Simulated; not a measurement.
**Zr2Ga: from the listed structure to its properties**

This session takes Zr2Ga and sets out to relax cell and atoms, compute bands, density of states and charges and compare with the cell as listed.

Computed with an electronic-structure code (DFT r2SCAN, scalar-relativistic, plane waves, PAW, unless a step's input says otherwise).

### 1 The system as given

It takes space group I4/mcm (No. 140, tetragonal). Conventional cell: a = 6.708 Å, b = 6.708 Å, c = 5.437 Å, α = 90.00°, β = 90.00°, γ = 90.00°. Around Zr (site symmetry m2m) lie 4 Ga at 2.88 Å and 7 Zr at 2.93 to 3.42 Å. Ga (site symmetry 422) has 2 Ga at 2.72 Å and 8 Zr at 2.88 Å as nearest neighbours.

As a file:

```
Zr Ga
1.0
    -3.35400    3.35400    2.71850
     3.35400   -3.35400    2.71850
     3.35400    3.35400   -2.71850
Zr Ga
4 2
Cartesian
  4.3890 1.0350 0.0000
  2.3190 1.0350 2.7185
  -1.0350 2.3190 2.7185
  1.0350 2.3190 0.0000
  0.0000 0.0000 4.0777
  0.0000 0.0000 1.3593
```

The structure comes from the Crystallography Open Database.

### 2 Probe: one point at the start

input.yaml reads:

```yaml
crystal:
  lattice:
    - [-3.354, 3.354, 2.7185]
    - [3.354, -3.354, 2.7185]
    - [3.354, 3.354, -2.7185]
  atoms:
    - { symbol: Zr, position: [0.1543, 0.6543, 0.8086] }
    - { symbol: Zr, position: [0.6543, 0.8457, 0.5] }
    - { symbol: Zr, position: [0.8457, 0.3457, 0.1914] }
    - { symbol: Zr, position: [0.3457, 0.1543, 0.5] }
    - { symbol: Ga, position: [0.75, 0.75, 0.0] }
    - { symbol: Ga, position: [0.25, 0.25, 0.0] }
basis:
  ecutwfc: 500
kpoints:
  mp_grid: { grid: [4, 4, 4] }
hamiltonian:
  xc: r2scan
scf:
  occupations: { method: gaussian, width: 0.1 }
output:
  forces: true
  stress: true
  eigenvalues: true
```

On the command line:

```sh
$ dft run input.yaml --threads 1 --pin off --max-ram 2560MiB --backend cpu --events-out ev --progress --plain --runs-dir out
```

The log of the run, cut to the lines that bear on the results:

```text
Warning: RAYON_NUM_THREADS=1 ignored (pool sized by the plan → 1); use --threads N
[...]
Pseudopotentials: kind: paw
Pseudopotential: Zr, paw, valence charge 12, recommended cutoff 500 eV (meta_gga), Zr.paw
Pseudopotential: Ga, paw, valence charge 13, recommended cutoff 500 eV (meta_gga), Ga.paw
Functional definition: r2SCAN
[...]
Crystal: 6 atoms, lattice volume = 122.325 Å³
Basis set: ecut = 500 eV, 3089 PW (Γ), exchange–correlation on 160×160×160 points (64 copies of the dense FFT grid, shifted against one another)
Bands: 45, of which v1, the nominal top of the filled ones, is band 37 counted from 1 (36 counted from 0)
Symmetry: 16 space group operations
Space group: I4/mcm (ITA 140), of the structure as read, at distance tolerance 5.0e-5 Å
k-points: 13 of 64
[...]
SCF iter   1: F=—  HF=-24363.769442 eV  |F-HF|=—  |Δ(HF+E_count)|=         —  Δρ=8.46e-3  dr2=8.22e-2  dr2_τ=2.91e-2  ethr=1.77e-3  ⟨swp⟩=5.4  Hψ=2198  notcnv=0
[...]
SCF iter   7: F=-24363.858823 eV  HF=-24363.858823 eV  |F-HF|=1.78e-8  |Δ(HF+E_count)|=   2.98e-7  Δρ=7.07e-6  dr2=4.81e-8  dr2_τ=2.35e-9  ethr=1.35e-10  ⟨swp⟩=7.7  Hψ=2399  notcnv=0
[...]
SCF converged after 7 iterations
Free energy (F): -24363.858823 eV
[...]
E sigma→0 (E₀):  -24363.845695 eV
Entropy (-TS):   -0.026255 eV (-4.376 meV/atom)
Fermi energy:    13.232751 eV
[...]
--- Forces (eV/Å), atoms counted from 1 ---
  atom   1  Zr    -0.03966523    -0.03966523    -0.00000000
  atom   2  Zr     0.03966523    -0.03966523     0.00000000
  atom   3  Zr     0.03966523     0.03966523    -0.00000000
  atom   4  Zr    -0.03966523     0.03966523     0.00000000
  atom   5  Ga    -0.00000000     0.00000000     0.00000000
  atom   6  Ga     0.00000000     0.00000000     0.00000000
[...]
--- Stress (GPa, compression-positive) ---
        0.339071      -0.000000      -0.000000
       -0.000000       0.339071       0.000000
        0.000000       0.000000      -1.103086
  P = ⅓ Tr σ = -0.1416 GPa (-1.416 kbar)
--- Band table (eV; the first three rows and the last of 13) ---
[...]
```

Run time: 11 s. Hardware: 1 thread of Arm Neoverse V1, shared host; peak memory 0.68 GiB.

The probe gives pressure -0.1 GPa, largest force 0.06 eV/Å, gap on this mesh none (metal). By this gap the next run takes a mesh of 8×8×8.

### 3 Full relaxation

input.yaml: that of step 2 with these lines changed.

```diff
@@ -15,3 +15,3 @@
 kpoints:
-  mp_grid: { grid: [4, 4, 4] }
+  mp_grid: { grid: [8, 8, 8] }
 hamiltonian:
@@ -24 +24,10 @@
   eigenvalues: true
+  write_density: true
+  write_potential: true
+  elf: true
+  volumetric_format: npy
+relax:
+  adjacent_minimum: "off"
+  f_tol: 0.005
+  max_steps: 80
+  cell: { stress_tol: 0.05 }
```

On the command line:

```sh
$ dft run input.yaml --threads 1 --pin off --max-ram 2560MiB --backend cpu --events-out ev --progress --plain --runs-dir out
```

The log of the run, cut to the lines that bear on the results:

```text
Warning: RAYON_NUM_THREADS=1 ignored (pool sized by the plan → 1); use --threads N
[...]
[... 4 set-up lines as earlier in the session ...]
[...]
Crystal: 6 atoms, lattice volume = 122.325 Å³
Basis set: ecut = 500 eV, 3089 PW (Γ), exchange–correlation on 160×160×160 points (64 copies of the dense FFT grid, shifted against one another)
Bands: 45, of which v1, the nominal top of the filled ones, is band 37 counted from 1 (36 counted from 0)
[... 2 set-up lines as earlier in the session ...]
k-points: 59 of 512
[...]
--- Band table (eV; the first three rows and the last of 59) ---
[...]
--- Relaxed structure (3 steps of the walk, 2 accepted, 1 SCFs on fresh bases) ---
  F+E_penalty+E_count = -24363.87728064 eV   max|allowed force component| = 2.032e-3 eV/Å   (the final SCF, on the basis selected at the relaxed cell)
  cell:  # Å, volume = 122.0864 Å³
    - [-3.352117221282852, 3.352117221282852, 2.7162440823399243]
    - [3.352117221282852, -3.352117221282852, 2.7162440823399243]
    - [3.352117221282852, 3.352117221282852, -2.7162440823399243]
  atoms:
    - { symbol: Zr, position: [0.1537703349897552, 0.6537703349897552, 0.8075406699795105] }
    - { symbol: Zr, position: [0.6537703349897552, 0.8462296650102448, 0.5000000000000001] }
    - { symbol: Zr, position: [0.846229665010245, 0.3462296650102449, 0.19245933002048962] }
    - { symbol: Zr, position: [0.3462296650102449, 0.1537703349897552, 0.5000000000000001] }
    - { symbol: Ga, position: [0.7500000000000001, 0.7500000000000001, 4.3100861557762055e-20] }
    - { symbol: Ga, position: [0.25000000000000006, 0.25000000000000006, 4.310086155776206e-20] }
```

Wall time 3.3 min (1 thread of Arm Neoverse V1, shared host); peak memory 0.88 GiB.

Step by step:

```
step  E - E(step 1) (eV/cell)  largest force component (eV/Å)  pressure (GPa)  volume (Å³)
   1                   0.0000                          0.0372           -0.16       122.33
   2                   0.0011                          0.0707            0.22       121.78
   3                  -0.0008                          0.0020            0.02       122.09
   4                  -0.0007                          0.0020            0.02       122.09
```

Step 1 is the start. Step 4 repeats the geometry before it on a plane-wave basis chosen anew for that cell, so its energy need not be comparable with the rows above. Step 2 was tried and not accepted.

Lengths and angles in the start's conventional setting:

|  | before | after | change |
| --- | --- | --- | --- |
| a (Å) | 6.708 | 6.704 | -0.1 % |
| b (Å) | 6.708 | 6.704 | -0.1 % |
| c (Å) | 5.437 | 5.432 | -0.1 % |
| volume (Å³/atom) | 20.39 | 20.35 | -0.2 % |
| shortest distance (Å) | 2.718 | 2.716 | -0.1 % |
| space group (0.01 Å) | I4/mcm | I4/mcm | same |

Forces and stress were held to the start's 16 operations: a distortion of lower symmetry was not tested.

The maps below are laid out on this run's own conventional cell (a, b, c = 6.704, 6.704, 5.432 Å).

Density in a lattice plane of the grid's cell (edges 6.70 and 6.70 Å, at 0.000 of the third edge), which holds Zr.

Ten even steps from ' ' (0.14 e/Å³) to '@' (4.04 e/Å³):
```
            ..--++++--..                        
          ..==%%@@@@##--                        
          ..**@@##%%@@==                        
          ..++@@@@@@%%--                ....    
            ::==**++--..            ::==**++--..
                ....              ..++@@@@@@%%--
                                  ..**@@##%%@@==
                                  ..==%%@@@@##--
                                    ..--++++--..
                                                
  ..--++++--..                                  
  --##@@@@%%==..                                
  ==@@%%##@@**..                                
  --%%@@@@@@++..              ....              
  ..--++**==::            ..--++**==::          
      ....                --%%@@@@@@++..        
                          ==@@%%##@@**..        
                          --##@@@@%%==..        
                          ..--++++--..          
                                                
```
Columns run along the first of these edges and rows up along the second, over one cell in 24 and 20 even steps from the bottom left corner. Atoms in the plane (fractional): Zr at (0.65, 0.15), Zr at (0.85, 0.65), Zr at (0.35, 0.85), Zr at (0.15, 0.35).

ELF in the same plane.

Values, 12 rows by 12 columns:
```
0.45 0.40 0.12 0.68 0.75 0.78 0.17 0.29 0.35 0.32 0.34 0.40
0.26 0.34 0.13 0.77 0.14 0.75 0.29 0.35 0.46 0.18 0.13 0.12
0.11 0.32 0.18 0.50 0.77 0.68 0.11 0.32 0.18 0.50 0.77 0.68
0.29 0.35 0.46 0.18 0.13 0.12 0.26 0.34 0.13 0.77 0.15 0.75
0.17 0.28 0.35 0.32 0.34 0.40 0.45 0.40 0.12 0.68 0.75 0.79
0.08 0.17 0.29 0.11 0.26 0.45 0.44 0.45 0.26 0.11 0.29 0.17
0.17 0.79 0.75 0.68 0.12 0.40 0.45 0.40 0.34 0.32 0.35 0.28
0.29 0.75 0.15 0.77 0.13 0.34 0.26 0.12 0.13 0.18 0.46 0.35
0.11 0.68 0.77 0.50 0.18 0.32 0.11 0.68 0.77 0.50 0.18 0.32
0.26 0.12 0.13 0.18 0.46 0.35 0.29 0.75 0.14 0.77 0.13 0.34
0.45 0.40 0.34 0.32 0.35 0.29 0.17 0.78 0.75 0.68 0.12 0.40
0.44 0.45 0.26 0.11 0.29 0.17 0.08 0.17 0.29 0.11 0.26 0.45
```
Columns run along the first of these edges and rows up along the second, over one cell in 12 and 12 even steps from the bottom left corner. Atoms in the plane (fractional): Zr at (0.65, 0.15), Zr at (0.85, 0.65), Zr at (0.35, 0.85), Zr at (0.15, 0.35).

Both are smooth fields of the valence electrons: close to the nuclei they are not physical.

The highest ELF values outside the cores: 0.73 between the atoms, 2.0 Å from Zr; 0.60 beside Ga, off the lines to its neighbours, 1.4 Å from Ga.

[end of part 1 of 2]
